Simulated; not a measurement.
# Mn2Ge (F-43m): relaxation of cell and atoms with PBE

Aim: the relaxation of cell and atoms of Mn2Ge with PBE.

Everything below comes from runs of the program. Logs are shortened: lines on timing, memory, paths and dates and some standing lists are left out, and cuts for length are marked.

### 1 The crystal as given

The structure is cubic, space group F-43m (No. 216). The conventional cell has a = 5.462 Å, b = 5.462 Å, c = 5.462 Å, α = 90.00°, β = 90.00°, γ = 90.00°. Ge (site symmetry -43m) has 4 Mn at 2.37 Å as nearest neighbours. Mn (site symmetry -43m) is surrounded by 4 Mn at 2.37 Å. Mn (site symmetry -43m) has 4 Ge at 2.37 Å and 4 Mn at 2.37 Å as nearest neighbours.

The cell comes from a database or a generator and needn't be the stable form of this composition.

### 2 Relaxation of cell and atoms, PBE, collinear spin, ferromagnetic start

input.yaml

```yaml
crystal:
  lattice:
    - [0.0, 2.730959, 2.730959]
    - [2.730959, 0.0, 2.730959]
    - [2.730959, 2.730959, 0.0]
  atoms:
    - { symbol: Ge, position: [0.75, 0.75, 0.75] }
    - { symbol: Mn, position: [0.25, 0.25, 0.25], spin: 4.0 }
    - { symbol: Mn, position: [0.0, 0.0, 0.0], spin: 4.0 }
hamiltonian:
  xc: pbe
  pseudopotentials: { kind: paw }
magnetization:
  spin_polarized: true
kpoints:
  mp_grid: { grid: [8, 8, 8] }
scf:
  occupations: { method: fermi_dirac, width: 0.05 }
output:
  forces: true
  stress: true
  eigenvalues: true
relax:
  f_tol: 0.01
  max_steps: 40
  cell: { stress_tol: 0.05 }
```

Potentials or basis: built-in PAW.

The run is started by

```
> dft run input.yaml --threads 2 --pin off --max-ram 5632MiB --backend cpu --events-out ev --progress --plain --runs-dir out
```

Output:

```text
Warning: RAYON_NUM_THREADS=2 ignored (pool sized by the plan → 2); use --threads N
Engine: dft, x86_64-unknown-linux-gnu
Pseudopotentials: kind: paw
Pseudopotential: Ge, paw, valence charge 14, recommended cutoff 420 eV (normal), Ge.paw
Pseudopotential: Mn, paw, valence charge 15, recommended cutoff 420 eV (normal), Mn.paw
Functional definition: PBE
  parameter kappa = 0.804
  parameter beta = 0.06672455060314922
  exchange = pbe_x(kappa = kappa, mu = beta*pi^2/3)
  correlation = pbe_c(beta = beta)
Crystal: 3 atoms, lattice volume = 40.736 Å³
Basis set: ecut = 420 eV, 821 PW (Γ), exchange–correlation on 54×54×54 points (8 copies of the dense FFT grid, shifted against one another)
Bands: 32, of which v1, the nominal top of the filled ones, is band 22 counted from 1 (21 counted from 0)
Symmetry: 24 space group operations
Space group: F-43m (ITA 216), of the structure as read, at distance tolerance 3.4e-5 Å
Magnetic group: BNS 216.74 (UNI 1576), of the structure as read, at distance tolerance 3.4e-5 Å
k-points: 29 of 512 (time reversal used)
Non-local potential: Ge, projectors of the file, l = 0: 2, l = 1: 2, l = 2: 3, l = 3: 1
Non-local potential: Mn, projectors of the file, l = 0: 3, l = 1: 2, l = 2: 3, l = 3: 1
PAW form: soft (Blöchl's): semilocal exchange-correlation on the pseudo side does not see the compensation charge
PAW one-centre angular grid: Ge, 590 points (default); XC on 64 Gauss nodes
PAW one-centre angular grid: Mn, 590 points (default); XC on 64 Gauss nodes
Initial density: superposition of atomic densities (chi_scale 0.1, normalization cell)
Starting moments: Σ|m| = 8 μB on 2 of 3 sites
Initial wavefunctions: pseudopotential atomic-orbital guess
Functional: x = pbe(κ = 0.804, μ = 0.2195149727645171), c = pbe(β = 0.06672455060314922)
iter 1 solved again at ethr=1.34e-3 eV; its pass at ethr=3.10e-3 eV (dr2=5.89e-1 eV) is discarded
SCF iter   1: F=—  HF=-12087.648509 eV  |F-HF|=—  |Δ(HF+E_count)|=         —  Δρ=5.93e-2 (↑5.93e-2 ↓3.43e-2)  dr2=5.93e-1  dr2_m=6.90e-1  M=6.579 μB ∫|m|=6.873 μB  β_m=0.30  ethr=1.34e-3  ⟨swp⟩=1.6  Hψ=8726  notcnv=0
Mixer restart at iter 1: flushing history
preconditioner: auto → Kerker (q_TF=auto, 2.764 Å⁻¹)  [metal: Δε(μ)=0.032 eV  Ē_g=16.317 eV  σ=0.050 eV  W_gap=0.16  n_scr=14 (ndim 8)  ℏωp=30.8 eV  f_vac=0.000  D(μ)=4.67/eV (n_scr^D=58)]
spin=Collinear: Kerker preconditioning applied to the charge; magnetization (m = ρ↑ − ρ↓) channel mixes plain (no charge-response kernel on spin).
[... 115 lines left out ...]
basis re-selected at this cell: Δ(F+E_penalty+E_count) = -1.166e-3 eV, ΔP = +0.033 GPa vs the last step (what re-selecting the basis moved, of the pressure what is left beyond the Pulay correction that the steps carried, after the strain that the cell walked since its last selection, with what the two solves' SCF thresholds leave and, on support functions, any second-order correction that the steps lacked; it is no measure of the basis error at this ecutwfc). This SCF's stress stands 2.85e-2 GPa from its target on what of the cell is left free (relax.cell.stress_tol is 5.00e-2 GPa) and its largest allowed force component is 5.86e-17 eV/Å (relax.f_tol is 1.00e-2 eV/Å): within both
SCF converged after 11 iterations
Magnetization: -0.0008 μB (21.9996 up, 22.0004 down)
Absolute magnetization: 4.8267 μB (∫|ρ↑−ρ↓|, with the PAW one-centre terms)
Spin contamination: 1.7420 ħ² per cell (⟨S²⟩ above its minimum at these occupations)
Per-site moments (μB) at R_I (Å): [(0.029630290718072924, 1.0007386717549578), (-2.2261472947726264, 1.000738671754958), (2.109073588177301, 1.0007386717549578)]
Free energy (F): -12092.479401 eV
Harris-Foulkes:  -12092.479401 eV  (|F-HF|=0.00e0)
Internal energy: -12092.469662 eV  (E = F + TS)
E sigma→0 (E₀):  -12092.474532 eV
Entropy (-TS):   -0.009739 eV (-3.246 meV/atom)
Fermi energy:    14.157335 eV
--- Per-component energies (eV) ---
  E_band       = -558.935834
  E_kinetic    = 724.793831
  E_local      = -6090.067721  (includes V_loc(G=0)·N_el)
  E_nonlocal   = 901.764668
  E_hartree    = 2586.646317
  E_xc         = -304.594595
  E_vxc        = -357.962663  (∫ρ·V_xc dr)
  E_paw        = -4620.144375  (= ΣΔE_a)
  E_vpaw       = -910.756880  (= ΣTr[D̂ρ^β])
  E_aug_tail   = 0.000337  (compensation charges beyond the density's cutoff)
  E_ewald      = -5290.868123
  E_smearing   = -0.009739  (= −TS)
  E_closure    = -0.000000  (closes the sum)
  Σ components = -12092.479401   (vs F -12092.479401, Δ=0.00e0)
--- Forces (eV/Å), atoms counted from 1 ---
  atom   1  Ge     0.00000000    -0.00000000    -0.00000000
  atom   2  Mn     0.00000000    -0.00000000     0.00000000
  atom   3  Mn     0.00000000     0.00000000     0.00000000
  max |Σ_I F_I| component: 7.86e-17 eV/Å
--- Stress (GPa, compression-positive) ---
        0.028548      -0.000000      -0.000000
       -0.000000       0.028548       0.000000
       -0.000000       0.000000       0.028548
  P = ⅓ Tr σ = 0.0285 GPa (0.285 kbar)
--- Band table (eV; the first three rows and the last of 58) ---
  k-point 0 ↑: bands = ["-65.9729", "-63.6299", "-34.7459", "-34.7459", "-34.7459", "-32.4208", "-32.4208", "-32.4208", "-9.7110", "-9.7110", "-9.7110", "-9.6971", "-9.6971", "3.3652", "11.0938", "11.0938", "11.0938", "11.7076", "11.7076", "13.8838", "13.8838", "13.8838", "15.4866", "15.4866", "18.4403", "18.4403", "18.4403", "18.7373", "22.5038", "22.5038", "22.5038", "24.7588"]
  k-point 1 ↑: bands = ["-65.9727", "-63.6301", "-34.7464", "-34.7464", "-34.7462", "-32.4214", "-32.4204", "-32.4204", "-9.7112", "-9.7106", "-9.7106", "-9.6965", "-9.6965", "3.5649", "10.9215", "11.0199", "11.0199", "11.8208", "11.8208", "13.5098", "13.8473", "13.8473", "15.4606", "15.4606", "17.2957", "18.4727", "18.4727", "19.7912", "22.0819", "22.3871", "22.3871", "24.7182"]
  k-point 2 ↑: bands = ["-65.9722", "-63.6306", "-34.7477", "-34.7477", "-34.7468", "-32.4228", "-32.4193", "-32.4193", "-9.7118", "-9.7097", "-9.7097", "-9.6952", "-9.6952", "4.1261", "10.3275", "10.9116", "10.9116", "12.0015", "12.0015", "12.7656", "13.8016", "13.8016", "15.4103", "15.4103", "16.4287", "18.5220", "18.5220", "19.4672", "21.7311", "21.7311", "23.0685", "25.1148"]
  k-point 28 ↓: bands = ["-66.1191", "-63.6718", "-34.8813", "-34.8806", "-34.8679", "-32.4856", "-32.4722", "-32.4705", "-9.7010", "-9.7006", "-9.6981", "-9.6934", "-9.6917", "5.8979", "10.2485", "10.4294", "10.9529", "12.2323", "12.3057", "12.6444", "12.7312", "13.2293", "14.4571", "14.5355", "15.3448", "15.3469", "16.1229", "21.6587", "21.8814", "23.1991", "24.0202", "28.2852"]
--- Relaxed structure (4 steps of the walk, 4 accepted, 1 SCFs on fresh bases) ---
  F+E_penalty+E_count = -12092.47940118 eV   max|allowed force component| = 5.860e-17 eV/Å   (the final SCF, on the basis selected at the relaxed cell)
  cell:  # Å, volume = 43.9671 Å³
    - [-1.0330475506680384e-33, 2.8013417770966957, 2.8013417770966957]
    - [2.8013417770966957, 2.1012234749837266e-33, 2.8013417770966957]
    - [2.8013417770966957, 2.8013417770966957, 2.1649156443060978e-33]
  atoms:
    - { symbol: Ge, position: [0.7499999999999999, 0.7499999999999999, 0.7499999999999999] }
    - { symbol: Mn, position: [0.25, 0.25, 0.25] }
    - { symbol: Mn, position: [-6.151095259715564e-34, 3.839537168484874e-34, 3.604463464291923e-34] }
```

It took 91 s on 2 threads of Intel Xeon at 2.50GHz (Skylake/Cascade Lake), shared host; peak memory 0.45 GiB.

What came out:

```yaml
Free_energy: -12092.4794 eV
Relaxed_volume: 14.66 Å³/atom
Relaxed_cell: a = 3.962 Å, b = 3.962 Å, c = 3.962 Å, α = 60.00°, β = 60.00°, γ = 60.00°
Space_group_after_relaxing_to_0.05_Å: F-43m (No. 216)
Energy_gained_by_relaxing: 24.7 meV/atom
Ionic_steps: 5
Pressure_after_relaxing: 0.0 GPa
Band_gap_on_the_k_mesh: none (metal or under the smearing width)
Net_moment: 0.00 μB per cell
Absolute_moment: 4.83 μB per cell
Site_moments: Ge +0.03; Mn -2.23, +2.11 μB
```

Step by step:
```tsv
step	energy change (eV)	largest force (eV/Å)	volume (Å³)
1	0.0000	0.0000	40.74
2	-0.0478	0.0000	42.01
3	-0.0725	0.0000	43.69
4	-0.0729	0.0000	43.97
5	-0.0740	0.0000	43.97
```

Final structure:
```
Ge Mn
1.0
     0.00000    2.80134    2.80134
     2.80134    0.00000    2.80134
     2.80134    2.80134    0.00000
Ge Mn
1 2
Direct
  0.75000 0.75000 0.75000
  0.25000 0.25000 0.25000
  0.00000 0.00000 0.00000
```

Caveat: the plane-wave basis is chosen anew once the cell has moved, so the energies of steps on either side of that aren't comparable; the starting moments weren't kept.
